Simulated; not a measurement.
# MgO: a line through an energy map, part 2 of 2

One line of a two-coordinate grid on MgO (P6_3mc, No. 186; 4 atoms in the cell): equal normal strain along x, y and z is varied, at amplitude of mode 11 (520 cm⁻¹) = −0.025 Å.

DFT PBEsol, scalar-relativistic, plane waves, PAW. The steps go on from the part before.

## (6) The run at (−0.025 Å, 0.00 %)

Contents of input.yaml:

```yaml
crystal:
  lattice:
    - [3.3034677759, 0.0, 0.0]
    - [-1.651733888, 2.8608870145, 0.0]
    - [0.0, 0.0, 5.0193881071]
  atoms:
    - { symbol: Mg, position: [0.3383149138, 0.6666666667, 0.0036583441] }
    - { symbol: Mg, position: [0.6716482471, 0.3333333333, 0.5036583441] }
    - { symbol: O, position: [0.3257655283, 0.6666666667, 0.4009416559] }
    - { symbol: O, position: [0.6590988617, 0.3333333333, 0.9009416559] }
basis:
  ecutwfc: 520.0
kpoints:
  mp_grid: { grid: [9, 9, 6] }
hamiltonian:
  xc: pbesol
  pseudopotentials: { kind: paw, paw: { folder: soft_1 } }
scf:
  occupations: { method: gaussian, width: 0.05 }
output:
  forces: true
  stress: true
  eigenvalues: true
```

Run with:

```
$ dft run input.yaml --threads 1 --pin off --max-ram 2048MiB --backend cpu --events-out ev --progress --plain --runs-dir out
```

Log (excerpt; [...] marks lines left out):

```text
[...]
SCF converged after 8 iterations
Free energy (F): -4951.272546 eV
[...]
E sigma→0 (E₀):  -4951.272546 eV
Fermi energy:    6.485907 eV
[...]
--- Forces (eV/Å), atoms counted from 1 ---
  atom   1  Mg    -0.39883999     0.02933174     0.01770172
  atom   2  Mg    -0.39883999    -0.02933174     0.01770172
  atom   3  O      0.39883856     0.02916956    -0.01772732
  atom   4  O      0.39883856    -0.02916956    -0.01772732
[...]
--- Stress (GPa, compression-positive) ---
        0.290227       0.000000      -1.044501
        0.000000       0.130678      -0.000000
       -1.044497      -0.000000       0.003543
  P = ⅓ Tr σ = 0.1415 GPa (1.415 kbar)
--- Band table (eV; the first three rows and the last of 140) ---
  k-point 0: bands = ["-66.5990", "-66.5947", "-33.5935", "-33.5457", "-33.5418", "-33.5411", "-33.5281", "-33.5279", "-11.3314", "-10.5078", "1.5246", "4.0762", "4.0777", "4.4080", "4.4090", "4.8076", "8.1642", "13.1981", "14.9569", "18.8439"]
[...]
```

Wall time 14 s (1 thread of Intel Xeon Platinum 8259CL at 2.50GHz (Skylake/Cascade Lake), shared host); peak memory 0.49 GiB.

Energy on the map's scale: 17 meV.

## (7) The run at (−0.025 Å, 0.83 %)

input.yaml: that of step 6 with these lines changed.

```diff
@@ -2,5 +2,5 @@
   lattice:
-    - [3.3034677759, 0.0, 0.0]
-    - [-1.651733888, 2.8608870145, 0.0]
-    - [0.0, 0.0, 5.0193881071]
+    - [3.3308865584, 0.0, 0.0]
+    - [-1.6654432792, 2.8846323767, 0.0]
+    - [0.0, 0.0, 5.0610490284]
   atoms:
```

Run with:

```
$ dft run input.yaml --threads 1 --pin off --max-ram 2048MiB --backend cpu --events-out ev --progress --plain --runs-dir out
```

Log (excerpt; [...] marks lines left out):

```text
[...]
SCF converged after 8 iterations
Free energy (F): -4951.262785 eV
[...]
E sigma→0 (E₀):  -4951.262785 eV
Fermi energy:    6.193948 eV
[...]
--- Forces (eV/Å), atoms counted from 1 ---
  atom   1  Mg    -0.37023393     0.02734130     0.03699958
  atom   2  Mg    -0.37023393    -0.02734130     0.03699958
  atom   3  O      0.37023228     0.02721550    -0.03702163
  atom   4  O      0.37023228    -0.02721550    -0.03702163
[...]
--- Stress (GPa, compression-positive) ---
       -2.702271       0.000000      -0.895729
        0.000000      -2.852811       0.000000
       -0.895725       0.000000      -2.569130
  P = ⅓ Tr σ = -2.7081 GPa (-27.081 kbar)
--- Band table (eV; the first three rows and the last of 140) ---
  k-point 0: bands = ["-66.9309", "-66.9271", "-33.9215", "-33.8786", "-33.8736", "-33.8730", "-33.8600", "-33.8597", "-11.4784", "-10.6971", "1.3728", "3.8632", "3.8647", "4.1917", "4.1927", "4.5813", "7.8066", "12.7922", "14.5393", "18.4377"]
[...]
```

Wall time 16 s (1 thread of Intel Xeon Platinum 8259CL at 2.50GHz (Skylake/Cascade Lake), shared host); peak memory 0.5 GiB.

On the map this point reads 26 meV.

## (8) Point (−0.025 Å, 1.67 %)

input.yaml: that of step 7 with these lines changed.

```diff
@@ -2,5 +2,5 @@
   lattice:
-    - [3.3308865584, 0.0, 0.0]
-    - [-1.6654432792, 2.8846323767, 0.0]
-    - [0.0, 0.0, 5.0610490284]
+    - [3.3586356878, 0.0, 0.0]
+    - [-1.6793178439, 2.9086638276, 0.0]
+    - [0.0, 0.0, 5.1032118885]
   atoms:
@@ -23 +23,5 @@
   eigenvalues: true
+  write_density: true
+  write_potential: true
+  elf: true
+  volumetric_format: npy
```

Run with:

```
$ dft run input.yaml --threads 1 --pin off --max-ram 2048MiB --backend cpu --events-out ev --progress --plain --runs-dir out
```

Log (excerpt; [...] marks lines left out):

```text
Warning: <dir> the record states the generating functional pbe (its physics header spells it `PBE`), which answers neither for hamiltonian.xc's functional nor for the pbesol family's — results may be inconsistent (PPs are generated against a specific XC)
[...]
Warning: RAYON_NUM_THREADS=1 ignored (pool sized by the plan → 1); use --threads N
[...]
[... 4 set-up lines as earlier in the session ...]
[...]
Crystal: 4 atoms, lattice volume = 49.854 Å³
Basis set: ecut = 520 eV, 1351 PW (Γ), exchange–correlation on 50×50×80 points (8 copies of the dense FFT grid, shifted against one another)
Bands: 20, of which v1, the nominal top of the filled ones, is band 16 counted from 1 (15 counted from 0)
[... 1 set-up line as earlier in the session ...]
Space group: Cc (ITA 9), of the structure as read, at distance tolerance 3.7e-5 Å
k-points: 140 of 486 (time reversal used)
[...]
SCF iter   7: F=-4951.231987 eV  HF=-4951.231987 eV  |F-HF|=1.84e-8  |Δ(HF+E_count)|=   4.72e-6  Δρ=1.29e-5  dr2=6.12e-8  ethr=3.13e-10  ⟨swp⟩=7.7  Hψ=22650  notcnv=0
[...]
SCF converged after 7 iterations
Free energy (F): -4951.231987 eV
[...]
E sigma→0 (E₀):  -4951.231987 eV
Fermi energy:    5.908575 eV
[...]
--- Forces (eV/Å), atoms counted from 1 ---
  atom   1  Mg    -0.34298549     0.02543564     0.05503091
  atom   2  Mg    -0.34298549    -0.02543564     0.05503091
  atom   3  O      0.34297849     0.02534663    -0.05512027
  atom   4  O      0.34297849    -0.02534663    -0.05512027
[...]
--- Stress (GPa, compression-positive) ---
       -5.411930       0.000000      -0.758199
        0.000000      -5.553878       0.000000
       -0.758195       0.000000      -4.899562
  P = ⅓ Tr σ = -5.2885 GPa (-52.885 kbar)
--- Band table (eV; the first three rows and the last of 140) ---
  k-point 0: bands = ["-67.2595", "-67.2561", "-34.2463", "-34.2079", "-34.2019", "-34.2014", "-34.1883", "-34.1880", "-11.6223", "-10.8815", "1.2252", "3.6555", "3.6570", "3.9805", "3.9816", "4.3603", "7.4568", "12.3928", "14.1294", "18.0365"]
[...]
```

It took 22 s on 1 thread of Intel Xeon Platinum 8259CL at 2.50GHz (Skylake/Cascade Lake), shared host; peak memory 0.47 GiB.

On the map this point reads 57 meV.

## (9) Point (−0.025 Å, 2.50 %)

input.yaml: that of step 8 with these lines changed.

```diff
@@ -2,5 +2,5 @@
   lattice:
-    - [3.3586356878, 0.0, 0.0]
-    - [-1.6793178439, 2.9086638276, 0.0]
-    - [0.0, 0.0, 5.1032118885]
+    - [3.3860544703, 0.0, 0.0]
+    - [-1.6930272352, 2.9324091899, 0.0]
+    - [0.0, 0.0, 5.1448728098]
   atoms:
@@ -23,5 +23 @@
   eigenvalues: true
-  write_density: true
-  write_potential: true
-  elf: true
-  volumetric_format: npy
```

Run with:

```
$ dft run input.yaml --threads 1 --pin off --max-ram 2048MiB --backend cpu --events-out ev --progress --plain --runs-dir out
```

Log (excerpt; [...] marks lines left out):

```text
[...]
SCF converged after 7 iterations
Free energy (F): -4951.182414 eV
[...]
E sigma→0 (E₀):  -4951.182414 eV
Fermi energy:    5.636062 eV
[...]
--- Forces (eV/Å), atoms counted from 1 ---
  atom   1  Mg    -0.31762784     0.02365582     0.07158807
  atom   2  Mg    -0.31762784    -0.02365582     0.07158807
  atom   3  O      0.31762131     0.02360168    -0.07168421
  atom   4  O      0.31762131    -0.02360168    -0.07168421
[...]
--- Stress (GPa, compression-positive) ---
       -7.803765       0.000000      -0.634069
        0.000000      -7.937732      -0.000000
       -0.634066      -0.000000      -6.957139
  P = ⅓ Tr σ = -7.5662 GPa (-75.662 kbar)
--- Band table (eV; the first three rows and the last of 140) ---
  k-point 0: bands = ["-67.5776", "-67.5747", "-34.5611", "-34.5268", "-34.5199", "-34.5194", "-34.5062", "-34.5059", "-11.7599", "-11.0574", "1.0849", "3.4575", "3.4589", "3.7789", "3.7800", "4.1494", "7.1228", "12.0088", "13.7365", "17.6496"]
[...]
```

Wall time 16 s (1 thread of Intel Xeon Platinum 8259CL at 2.50GHz (Skylake/Cascade Lake), shared host); peak memory 0.49 GiB.

That is 107 meV from the zero.

## (10) Results

What follows sums up all 2 parts.

```
equal normal strain along x, y and z (%)  step  energy (meV)  slope (meV per %)  pressure (GPa)  band gap on the k-mesh (eV)  largest force on an atom (eV/Å)
                                   −2.50     3           128                −91            10.8                         3.78                            0.500
                                   −1.67     4            66                −59             6.9                         3.63                            0.464
                                   −0.83     5            29                −29             3.3                         3.49                            0.430
                                    0.00     6            17                 −1             0.1                         3.36                            0.400
                                    0.83     7            26                 24            −2.7                         3.23                            0.373
                                    1.67     8            57                 49            −5.3                         3.10                            0.348
                                    2.50     9           107                 71            −7.6                         2.97                            0.326
```

Energies count from the relaxed high-symmetry cell. Slopes come from the forces (and the stress, where the cell changes), not from differences of energies.

What this shows: Along the line the energy is lowest at 0.00 %, 17 meV from the zero. Energies and slopes round the minimum, fitted together, put the minimum at 0.037 %, with a curvature of about 32 meV per %². The highest point computed, at −2.50 %, lies 112 meV above the lowest. This is one cut through a surface in two coordinates; the map's lowest point lies off it. With the other coordinates free, the energies away from the reference would be the same or lower.

These are semilocal Kohn-Sham gaps, which aren't the measured quantity. Such gaps usually fall short of the measured ones.
